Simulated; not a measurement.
# LuAl2 (Fd-3m): from the first guess to the electronic structure

Aim: bring LuAl2 (Fd-3m) to zero pressure, then compute its bands, density of states and charges.

Method: DFT PBE, scalar-relativistic, plane waves, PAW.

## 1. Starting point

The structure is cubic, space group Fd-3m (No. 227). Conventional cell: a = 7.712 Å, b = 7.712 Å, c = 7.712 Å, α = 90.00°, β = 90.00°, γ = 90.00°. Lu (site symmetry -43m) is surrounded by 12 Al at 3.20 Å and 4 Lu at 3.34 Å. Al (site symmetry -3m) is surrounded by 6 Al at 2.73 Å.

Structure file:

```
CELL_PARAMETERS angstrom
0.00000 3.85617 3.85617
3.85617 0.00000 3.85617
3.85617 3.85617 0.00000
ATOMIC_POSITIONS crystal
Lu 0.50000 0.50000 0.50000
Lu 0.75000 0.75000 0.75000
Al 0.12500 0.12500 0.12500
Al 0.62500 0.12500 0.12500
Al 0.12500 0.62500 0.12500
Al 0.12500 0.12500 0.62500
```

## 2. The first run

Input file input.yaml:

```yaml
crystal:
  lattice:
    - [0.0, 3.8561654466, 3.8561654466]
    - [3.8561654466, 0.0, 3.8561654466]
    - [3.8561654466, 3.8561654466, 0.0]
  atoms:
    - { symbol: Lu, position: [0.5, 0.5, 0.5] }
    - { symbol: Lu, position: [0.75, 0.75, 0.75] }
    - { symbol: Al, position: [0.125, 0.125, 0.125] }
    - { symbol: Al, position: [0.625, 0.125, 0.125] }
    - { symbol: Al, position: [0.125, 0.625, 0.125] }
    - { symbol: Al, position: [0.125, 0.125, 0.625] }
basis:
  ecutwfc: 420
  ecutrho_ratio: 4
kpoints:
  mp_grid: { grid: [10, 10, 10] }
hamiltonian:
  xc: pbe
scf:
  occupations: { method: gaussian, width: 0.05 }
output:
  forces: true
  stress: true
  eigenvalues: true
```

Launch:

```bash
> dft run input.yaml --threads 2 --pin off --max-ram 5120MiB --backend cpu --events-out ev --progress --plain --runs-dir out
```

Output (excerpt; [...] marks lines left out):

```text
Warning: RAYON_NUM_THREADS=2 ignored (pool sized by the plan → 2); use --threads N
[...]
Pseudopotentials: kind: paw
Pseudopotential: Lu, paw, valence charge 25, recommended cutoff 420 eV (normal), Lu.paw
Pseudopotential: Al, paw, valence charge 3, recommended cutoff 420 eV (normal), Al.paw
Functional definition: PBE
[...]
Crystal: 6 atoms, lattice volume = 114.682 Å³
Basis set: ecut = 420 eV, 2229 PW (Γ), exchange–correlation on 80×80×80 points (8 copies of the dense FFT grid, shifted against one another)
Bands: 38, of which v1, the nominal top of the filled ones, is band 31 counted from 1 (30 counted from 0)
Symmetry: 48 space group operations
Space group: Fd-3m (ITA 227), of the structure as read, at distance tolerance 4.9e-5 Å
k-points: 47 of 1000
[...]
SCF iter   1: F=—  HF=-31617.743087 eV  |F-HF|=—  |Δ(HF+E_count)|=         —  Δρ=1.34e-3  dr2=3.28e-3  ethr=1.77e-3  ⟨swp⟩=9.0  Hψ=9672  notcnv=0  defer=9
[...]
SCF iter   7: F=-31617.740018 eV  HF=-31617.740018 eV  |F-HF|=1.52e-8  |Δ(HF+E_count)|=   3.07e-8  Δρ=4.16e-6  dr2=1.09e-8  ethr=1.61e-10  ⟨swp⟩=7.0  Hψ=9453  notcnv=0
[...]
SCF converged after 7 iterations
Free energy (F): -31617.740018 eV
[...]
E sigma→0 (E₀):  -31617.737843 eV
Entropy (-TS):   -0.004349 eV (-0.725 meV/atom)
Fermi energy:    11.460175 eV
[...]
--- Forces (eV/Å), atoms counted from 1 ---
  atom   1  Lu     0.00000000     0.00000000    -0.00000000
  atom   2  Lu     0.00000000    -0.00000000    -0.00000000
  atom   3  Al    -0.00000000     0.00000000     0.00000000
  atom   4  Al     0.00000000     0.00000000    -0.00000000
  atom   5  Al     0.00000000     0.00000000     0.00000000
  atom   6  Al    -0.00000000     0.00000000    -0.00000000
[...]
--- Stress (GPa, compression-positive) ---
        1.173585      -0.000000       0.000000
       -0.000000       1.173585      -0.000000
       -0.000000       0.000000       1.173585
  P = ⅓ Tr σ = 1.1736 GPa (11.736 kbar)
--- Band table (eV; the first three rows and the last of 47) ---
[...]
```

Wall time 11 s (2 threads of AMD EPYC 7R43 (Zen 3), shared host); peak memory 0.53 GiB.

Read off: volume 19.114 Å³/atom, pressure 1.17 GPa, metallic.

## 3. Volume 19.263 Å³/atom

input.yaml: that of step 2 with these lines changed.

```diff
@@ -2,5 +2,5 @@
   lattice:
-    - [0.0, 3.8561654466, 3.8561654466]
-    - [3.8561654466, 0.0, 3.8561654466]
-    - [3.8561654466, 3.8561654466, 0.0]
+    - [0.0, 3.8661960814, 3.8661960814]
+    - [3.8661960814, 0.0, 3.8661960814]
+    - [3.8661960814, 3.8661960814, 0.0]
   atoms:
```

Launch:

```bash
> dft run input.yaml --threads 2 --pin off --max-ram 5120MiB --backend cpu --events-out ev --progress --plain --runs-dir out
```

Output (excerpt; [...] marks lines left out):

```text
Warning: RAYON_NUM_THREADS=2 ignored (pool sized by the plan → 2); use --threads N
[...]
[... 4 set-up lines as earlier in the session ...]
[...]
Crystal: 6 atoms, lattice volume = 115.580 Å³
Basis set: ecut = 420 eV, 2229 PW (Γ), exchange–correlation on 80×80×80 points (8 copies of the dense FFT grid, shifted against one another)
Bands: 38, of which v1, the nominal top of the filled ones, is band 31 counted from 1 (30 counted from 0)
[... 2 set-up lines as earlier in the session ...]
k-points: 47 of 1000
[...]
SCF iter   1: F=—  HF=-31617.747826 eV  |F-HF|=—  |Δ(HF+E_count)|=         —  Δρ=1.31e-3  dr2=3.11e-3  ethr=1.77e-3  ⟨swp⟩=9.1  Hψ=9605  notcnv=0  defer=6
[...]
SCF iter   7: F=-31617.744706 eV  HF=-31617.744706 eV  |F-HF|=2.51e-8  |Δ(HF+E_count)|=   6.37e-9  Δρ=4.59e-6  dr2=1.28e-8  ethr=1.61e-10  ⟨swp⟩=13.0  Hψ=11744  notcnv=0
[...]
SCF converged after 7 iterations
Free energy (F): -31617.744706 eV
[...]
E sigma→0 (E₀):  -31617.742545 eV
Entropy (-TS):   -0.004321 eV (-0.720 meV/atom)
Fermi energy:    11.359024 eV
[...]
--- Forces (eV/Å), atoms counted from 1 ---
  atom   1  Lu     0.00000000     0.00000000     0.00000000
  atom   2  Lu    -0.00000000     0.00000000    -0.00000000
  atom   3  Al    -0.00000000     0.00000000    -0.00000000
  atom   4  Al    -0.00000000     0.00000000    -0.00000000
  atom   5  Al    -0.00000000    -0.00000000    -0.00000000
  atom   6  Al    -0.00000000     0.00000000    -0.00000000
[...]
--- Stress (GPa, compression-positive) ---
        0.496524       0.000000       0.000000
       -0.000000       0.496524      -0.000000
        0.000000       0.000000       0.496524
  P = ⅓ Tr σ = 0.4965 GPa (4.965 kbar)
--- Band table (eV; the first three rows and the last of 47) ---
[...]
```

It took 9.2 s on 2 threads of AMD EPYC 7R43 (Zen 3), shared host; peak memory 0.53 GiB.

This gives: volume 19.263 Å³/atom, pressure 0.50 GPa, metallic.

## 4. Next volume: 19.377 Å³/atom

input.yaml: that of step 3 with these lines changed.

```diff
@@ -2,5 +2,5 @@
   lattice:
-    - [0.0, 3.8661960814, 3.8661960814]
-    - [3.8661960814, 0.0, 3.8661960814]
-    - [3.8661960814, 3.8661960814, 0.0]
+    - [0.0, 3.8737996346, 3.8737996346]
+    - [3.8737996346, 0.0, 3.8737996346]
+    - [3.8737996346, 3.8737996346, 0.0]
   atoms:
```

Launch:

```bash
> dft run input.yaml --threads 2 --pin off --max-ram 5120MiB --backend cpu --events-out ev --progress --plain --runs-dir out
```

Output (excerpt; [...] marks lines left out):

```text
Warning: RAYON_NUM_THREADS=2 ignored (pool sized by the plan → 2); use --threads N
[...]
[... 4 set-up lines as earlier in the session ...]
[...]
Crystal: 6 atoms, lattice volume = 116.263 Å³
Basis set: ecut = 420 eV, 2229 PW (Γ), exchange–correlation on 80×80×80 points (8 copies of the dense FFT grid, shifted against one another)
Bands: 38, of which v1, the nominal top of the filled ones, is band 31 counted from 1 (30 counted from 0)
[... 2 set-up lines as earlier in the session ...]
k-points: 47 of 1000
[...]
SCF iter   1: F=—  HF=-31617.748503 eV  |F-HF|=—  |Δ(HF+E_count)|=         —  Δρ=1.28e-3  dr2=2.98e-3  ethr=1.77e-3  ⟨swp⟩=9.2  Hψ=9606  notcnv=0  defer=5
[...]
SCF iter   7: F=-31617.745759 eV  HF=-31617.745759 eV  |F-HF|=8.03e-9  |Δ(HF+E_count)|=   2.60e-8  Δρ=3.23e-6  dr2=7.94e-9  ethr=1.51e-10  ⟨swp⟩=6.6  Hψ=9192  notcnv=0
[...]
SCF converged after 7 iterations
Free energy (F): -31617.745759 eV
[...]
E sigma→0 (E₀):  -31617.743609 eV
Entropy (-TS):   -0.004301 eV (-0.717 meV/atom)
Fermi energy:    11.282969 eV
[...]
--- Forces (eV/Å), atoms counted from 1 ---
  atom   1  Lu     0.00000000    -0.00000000     0.00000000
  atom   2  Lu     0.00000000     0.00000000    -0.00000000
  atom   3  Al    -0.00000000     0.00000000     0.00000000
  atom   4  Al    -0.00000000    -0.00000000     0.00000000
  atom   5  Al    -0.00000000    -0.00000000     0.00000000
  atom   6  Al    -0.00000000    -0.00000000    -0.00000000
[...]
--- Stress (GPa, compression-positive) ---
       -0.001670      -0.000000       0.000000
       -0.000000      -0.001670      -0.000000
        0.000000      -0.000000      -0.001670
  P = ⅓ Tr σ = -0.0017 GPa (-0.017 kbar)
--- Band table (eV; the first three rows and the last of 47) ---
[...]
```

It took 11 s on 2 threads of AMD EPYC 7R43 (Zen 3), shared host; peak memory 0.54 GiB.

Result: volume 19.377 Å³/atom, pressure 0.00 GPa, no gap.

## 5. The volume search in one table

```
step  level      mesh  relaxed  volume (Å³/atom)  pressure (GPa)
   2    PBE  10×10×10  nothing            19.114            1.17
   3    PBE  10×10×10  nothing            19.263            0.50
   4    PBE  10×10×10  nothing            19.377            0.00
```

How the cell compares, before and after:

| cell as typed | before | after | change |
| --- | --- | --- | --- |
| a (Å) | 5.453 | 5.478 | +0.5 % |
| b (Å) | 5.453 | 5.478 | +0.5 % |
| c (Å) | 5.453 | 5.478 | +0.5 % |
| volume (Å³/atom) | 19.114 | 19.377 | +1.4 % |
| shortest distance (Å) | 2.727 | 2.739 | +0.5 % |
| space group | Fd-3m | Fd-3m | same |

## 6. Bands and density of states at the final cell

input.yaml: that of step 4 with these lines changed.

```diff
@@ -17,2 +17,7 @@
   mp_grid: { grid: [10, 10, 10] }
+  band_path:
+    path:
+      - [[0.0, 0.0, 0.0], [0.5, 0.0, 0.5], [0.625, 0.25, 0.625]]
+      - [[0.375, 0.375, 0.75], [0.0, 0.0, 0.0], [0.5, 0.5, 0.5], [0.5, 0.25, 0.75], [0.5, 0.0, 0.5]]
+    npoints: 14
 hamiltonian:
@@ -21,2 +26,3 @@
   occupations: { method: gaussian, width: 0.05 }
+  n_extra_bands: 30
 output:
@@ -25 +31,5 @@
   eigenvalues: true
+  populations: true
+  hubbard: { sites: [{ species: Lu, l: f }] }
+  dos: { projected: true, de: 0.02, nscf_kmesh: { grid: [15, 15, 15] } }
+  bader: true
```

Launch:

```bash
> dft run input.yaml --threads 2 --pin off --max-ram 5120MiB --backend cpu --events-out ev --progress --plain --runs-dir out
```

Output:

```text
Warning: RAYON_NUM_THREADS=2 ignored (pool sized by the plan → 2); use --threads N
Lu: projections on atomic orbitals take those of the free atom [Kr 4d10] 4f14 5s2 5p6 5d1 6s2, of charge +0.00 (hamiltonian.pseudopotentials.projection_atoms); the dataset's partial waves leave at most 5.1e-5 of an orbital's norm unspanned inside its sphere
scf.n_extra_bands = 30 over 31 filled bands (N_el = 62.0): the run solves 61 bands
Engine: dft, x86_64-unknown-linux-gnu
[... 4 set-up lines as earlier in the session ...]
  parameter kappa = 0.804
  parameter beta = 0.06672455060314922
  exchange = pbe_x(kappa = kappa, mu = beta*pi^2/3)
  correlation = pbe_c(beta = beta)
Crystal: 6 atoms, lattice volume = 116.263 Å³
Basis set: ecut = 420 eV, 2229 PW (Γ), exchange–correlation on 80×80×80 points (8 copies of the dense FFT grid, shifted against one another)
Bands: 61, of which v1, the nominal top of the filled ones, is band 31 counted from 1 (30 counted from 0)
[... 2 set-up lines as earlier in the session ...]
k-points: 47 of 1000
Non-local potential: Lu, projectors of the file, l = 0: 3, l = 1: 2, l = 2: 2, l = 3: 3
Non-local potential: Al, projectors of the file, l = 0: 2, l = 1: 2, l = 2: 1
PAW form: soft (Blöchl's): semilocal exchange-correlation on the pseudo side does not see the compensation charge
PAW one-centre angular grid: Lu, 590 points (default); XC on 64 Gauss nodes
PAW one-centre angular grid: Al, 110 points (default); XC on 64 Gauss nodes
Initial density: superposition of atomic densities (neutral atoms: chi_scale 0, normalization atom), corrected by the library's trained network
Initial wavefunctions: pseudopotential atomic-orbital guess
Functional: x = pbe(κ = 0.804, μ = 0.2195149727645171), c = pbe(β = 0.06672455060314922)
SCF iter   1: F=—  HF=-31617.748982 eV  |F-HF|=—  |Δ(HF+E_count)|=         —  Δρ=1.28e-3  dr2=2.97e-3  ethr=1.77e-3  ⟨swp⟩=6.9  Hψ=16190  notcnv=0  defer=685
preconditioner: auto → Kerker (q_TF=auto, 2.457 Å⁻¹)  [metal: Δε(μ)=0.011 eV  Ē_g=11.903 eV  σ=0.050 eV  W_gap=0.13  n_scr=26 (ndim 8)  ℏωp=23.4 eV  f_vac=0.000  D(μ)=3.49/eV (n_scr^D=26)]
SCF iter   2: F=—  HF=-31617.745925 eV  |F-HF|=—  |Δ(HF+E_count)|=   3.06e-3  Δρ=7.87e-4  dr2=1.05e-3  ethr=4.79e-6  ⟨swp⟩=3.0  Hψ=6016  notcnv=0  defer=970
SCF iter   3: F=—  HF=-31617.746281 eV  |F-HF|=—  |Δ(HF+E_count)|=   3.56e-4  Δρ=6.13e-4  dr2=4.25e-4  ethr=1.69e-6  ⟨swp⟩=3.5  Hψ=4097  notcnv=0  defer=970
SCF iter   4: F=—  HF=-31617.745792 eV  |F-HF|=—  |Δ(HF+E_count)|=   4.89e-4  Δρ=1.14e-4  dr2=1.20e-5  ethr=6.86e-7  ⟨swp⟩=3.1  Hψ=3923  notcnv=0  defer=970
SCF iter   5: F=—  HF=-31617.745759 eV  |F-HF|=—  |Δ(HF+E_count)|=   3.31e-5  Δρ=5.06e-5  dr2=2.04e-6  ethr=1.94e-8  ⟨swp⟩=3.3  Hψ=3984  notcnv=0  defer=970
SCF iter   6: F=—  HF=-31617.745759 eV  |F-HF|=—  |Δ(HF+E_count)|=   1.63e-8  Δρ=1.33e-5  dr2=1.08e-7  ethr=3.29e-9  ⟨swp⟩=2.1  Hψ=2858  notcnv=0  defer=970
SCF iter   7: F=-31617.745759 eV  HF=-31617.745759 eV  |F-HF|=2.25e-8  |Δ(HF+E_count)|=   1.01e-7  Δρ=4.46e-6  dr2=1.47e-8  ethr=1.61e-10  ⟨swp⟩=17.4  Hψ=24919  notcnv=0
SCF 1 converged in 7 iterations: F = -31617.745759 eV  dr2 = 1.47e-8
NSCF: frozen V_eff on 86 k-points
NSCF: frozen V_eff on 120 k-points
SCF converged after 7 iterations
Free energy (F): -31617.745759 eV
Harris-Foulkes:  -31617.745759 eV  (|F-HF|=2.25e-8)
Internal energy: -31617.741458 eV  (E = F + TS)
E sigma→0 (E₀):  -31617.743609 eV
Entropy (-TS):   -0.004301 eV (-0.717 meV/atom)
Fermi energy:    11.282977 eV
--- Per-component energies (eV) ---
  E_band       = -38.563830
  E_kinetic    = 932.030939
  E_local      = -16036.672526  (includes V_loc(G=0)·N_el)
  E_nonlocal   = 1191.624827
  E_hartree    = 6908.992001
  E_xc         = -597.239786
  E_vxc        = -635.004689  (∫ρ·V_xc dr)
  E_paw        = -16617.307281  (= ΣΔE_a)
  E_vpaw       = 691.461758  (= ΣTr[D̂ρ^β])
  E_aug_tail   = 0.000062  (compensation charges beyond the density's cutoff)
  E_ewald      = -7399.169693
  E_smearing   = -0.004301  (= −TS)
  E_closure    = -0.000000  (closes the sum)
  Σ components = -31617.745759   (vs F -31617.745759, Δ=0.00e0)
--- Forces (eV/Å), atoms counted from 1 ---
  atom   1  Lu    -0.00000000    -0.00000000     0.00000000
  atom   2  Lu    -0.00000000    -0.00000000     0.00000000
  atom   3  Al    -0.00000000     0.00000000     0.00000000
  atom   4  Al    -0.00000000    -0.00000000    -0.00000000
  atom   5  Al    -0.00000000    -0.00000000     0.00000000
  atom   6  Al    -0.00000000     0.00000000    -0.00000000
  max |Σ_I F_I| component: 6.94e-18 eV/Å
--- Stress (GPa, compression-positive) ---
       -0.001666       0.000000       0.000000
        0.000000      -0.001666       0.000000
       -0.000000      -0.000000      -0.001666
  P = ⅓ Tr σ = -0.0017 GPa (-0.017 kbar)
--- Band table (eV; the first three rows and the last of 47) ---
  k-point 0: bands = ["-44.6587", "-44.6292", "-15.4411", "-15.4411", "-15.4411", "-15.2608", "-15.2608", "-15.2608", "1.7009", "6.5064", "6.5064", "6.5064", "6.5075", "6.5238", "6.5238", "6.5238", "6.5334", "6.5608", "6.5608", "6.5608", "6.5781", "6.5781", "6.5781", "7.4858", "8.6706", "8.6706", "8.6706", "8.7945", "8.7945", "8.7945", "9.3341", "9.3341", "11.0739", "13.8000", "13.8000", "13.8000", "15.7189", "15.7189", "15.8690", "15.8690", "15.8690", "17.8698", "18.1535", "18.1535", "18.1535", "19.3219", "19.3219", "20.0919", "20.0919", "20.0919", "21.1571", "21.1571", "22.4654", "22.4654", "22.4654", "22.6937", "24.9230", "24.9230", "24.9230", "26.4892", "26.4892"]
  k-point 1: bands = ["-44.6582", "-44.6298", "-15.4433", "-15.4433", "-15.4410", "-15.2615", "-15.2586", "-15.2586", "1.7805", "6.4597", "6.5054", "6.5054", "6.5080", "6.5240", "6.5269", "6.5269", "6.5468", "6.5589", "6.5589", "6.5601", "6.5771", "6.5771", "6.5779", "7.1132", "8.2616", "8.3461", "8.3461", "8.9674", "8.9674", "9.4186", "9.5990", "9.5990", "11.4752", "13.4296", "13.8187", "13.8187", "15.5136", "15.5136", "15.8032", "15.8032", "15.8697", "17.9479", "18.1949", "18.1949", "18.6158", "19.3476", "19.3476", "19.8254", "19.8254", "20.1465", "21.2383", "21.2383", "21.2838", "22.8246", "22.8246", "23.3804", "24.9170", "25.0460", "25.0460", "25.7510", "25.9552"]
  k-point 2: bands = ["-44.6567", "-44.6313", "-15.4488", "-15.4488", "-15.4409", "-15.2633", "-15.2532", "-15.2532", "2.0139", "6.1136", "6.5047", "6.5047", "6.5091", "6.5245", "6.5337", "6.5337", "6.5540", "6.5540", "6.5574", "6.5592", "6.5747", "6.5747", "6.5776", "6.6450", "7.9156", "7.9882", "7.9882", "9.1229", "9.1229", "10.1112", "10.1112", "10.2634", "12.2827", "12.7371", "13.9004", "13.9004", "14.8860", "14.8860", "15.8279", "15.8279", "16.0686", "17.7396", "18.2132", "18.2132", "18.8986", "18.8986", "19.5734", "19.6510", "19.6510", "20.2177", "20.3060", "21.8046", "21.8046", "23.0677", "23.1227", "23.1227", "24.7439", "25.1686", "25.1686", "25.4609", "25.7242"]
  k-point 46: bands = ["-44.6440", "-44.6440", "-15.4840", "-15.4840", "-15.3535", "-15.3535", "-15.2200", "-15.2200", "3.9690", "3.9690", "6.2336", "6.2336", "6.5237", "6.5237", "6.5294", "6.5294", "6.5385", "6.5385", "6.5456", "6.5456", "6.5606", "6.5606", "6.5621", "6.5621", "6.6066", "6.6066", "9.1353", "9.1353", "10.1825", "10.1825", "11.8420", "11.8420", "12.6548", "12.6548", "13.8467", "13.8467", "14.6247", "14.6247", "15.7232", "15.7232", "16.6563", "16.6563", "17.4975", "17.4975", "18.7086", "18.7086", "19.5596", "19.5596", "20.2647", "20.2647", "20.6487", "20.6487", "21.2462", "21.2462", "21.9585", "21.9585", "24.7449", "24.7449", "26.1184", "26.1184", "27.0732"]
--- Löwdin populations: 6 sites ---
  site symbol       q [e]
     0     Lu     24.7440
     1     Lu     24.7440
     2     Al      3.0806
     3     Al      3.0806
     4     Al      3.0806
     5     Al      3.0806
  spilling = 0.003057 (of n_electrons = 62.000000)
--- Bader charges: 6 sites ---
  site symbol  charge [e]  shift [e]
     0     Lu      1.1622     0.0000
     1     Lu      1.1622     0.0000
     2     Al     -0.5811     0.0000
     3     Al     -0.5811     0.0000
     4     Al     -0.5811     0.0000
     5     Al     -0.5811     0.0000
  estimated error of the sums over rays = 4.2e-4 e
--- Occupation matrices: 2 shells (Löwdin-built; ε = 2.00e-2, provisional) ---
  Lu0 f_4F: site group Td (-43m)
  Lu0 f_4F -      Tr n = 6.9934  λ = 0.999 0.999 0.999 0.999 0.999 0.999 0.999  [7× z3 0.14 (T1 0.43) T1(0.43)]
  Lu1 f_4F: site group Td (-43m)
  Lu1 f_4F -      Tr n = 6.9934  λ = 0.999 0.999 0.999 0.999 0.999 0.999 0.999  [7× z3 0.14 (T1 0.43) T1(0.43)]
  Tr n, λ and their labels are of the run-group-symmetrised matrices; stabiliser: 96 of 96 elements of G0×{1,Θ} (closed), max defect 5.4e-15 at τ = 4.2e-3
```

Run time: 66 s. Hardware: 2 threads of AMD EPYC 7R43 (Zen 3), shared host; peak memory 0.77 GiB.

This gives: volume 19.377 Å³/atom, pressure 0.00 GPa, a metal on this mesh.

Band energies at the corners of the path (eV from the Fermi level), the three nearest on each side:

```
point             filled           empty
    Γ  -1.95 -1.95 -0.21  2.52 2.52 2.52
    X  -3.93 -3.83 -3.83  0.25 0.25 0.94
    U  -0.80 -0.65 -0.03  0.86 1.08 1.57
    K  -0.80 -0.65 -0.03  0.86 1.08 1.57
    L  -0.67 -0.10 -0.10  2.02 2.05 2.05
    W  -1.85 -1.40 -1.40  0.56 0.56 1.43
```

Bands that cross the Fermi level on the path (counted from 0), with the number of crossings: 28: 3, 29: 3, 30: 3, 31: 3, 32: 3.

Counts of states by energy window, in eV from the Fermi level:

```
from  to  total  Lu 4f  Lu 5d  Al 3p  Al 3s
  -7  -6   1.37   0.01   0.21   0.70   0.39
  -6  -5   1.13   0.08   0.12   0.61   0.22
  -5  -4  29.60  27.80   0.26   1.00   0.37
  -4  -3   2.20   0.05   0.51   0.98   0.55
  -3  -2   2.73   0.02   0.60   1.68   0.22
  -2  -1   3.03   0.01   1.00   1.69   0.18
  -1   0   3.61   0.01   1.69   1.45   0.23
   0   1   2.16   0.00   1.32   0.47   0.11
   1   2   4.03   0.01   2.19   0.88   0.34
   2   3   3.42   0.00   1.74   0.75   0.32
   3   4   4.09   0.00   1.70   0.81   0.97
   4   5   4.58   0.00   2.51   0.70   0.82
   5   6   4.13   0.00   1.72   1.17   0.51
```


The shells' filling, with natural orbitals sorted by occupation:

```
         shell    channel  electrons  over 0.8  0.2 to 0.8  under 0.2
Lu 4f (atom 1)  each spin       6.99         7           0          0
```

## 7. Summary of results

| quantity | value |
| --- | --- |
| space group | Fd-3m (No. 227) |
| conventional cell | a = 7.748 Å, b = 7.748 Å, c = 7.748 Å, α = 90.00°, β = 90.00°, γ = 90.00° |
| volume | 19.377 Å³/atom |
| pressure | 0.00 GPa |
| gap | none (metal) |
| states at the Fermi level | about 2.7 (mean within 0.5 eV; 3.6 at the level itself) per eV per cell |
| Bader charges | Lu +1.16; Al -0.58 e |

What this shows: Over the 3 runs shown the cell moved from 19.11 to 19.38 Å³/atom, a change of +1.4 %, where the pressure is zero within 0.01 GPa. There is no gap at this level of theory; the largest share of the states at the Fermi level is Lu 5d (57 % of the projected weight, then Al 3p with 34 %). Lu gives up the most charge, +1.16 e by Bader's partition. Spin–orbit coupling is left out, though the cell holds Lu; it splits the 4f levels.
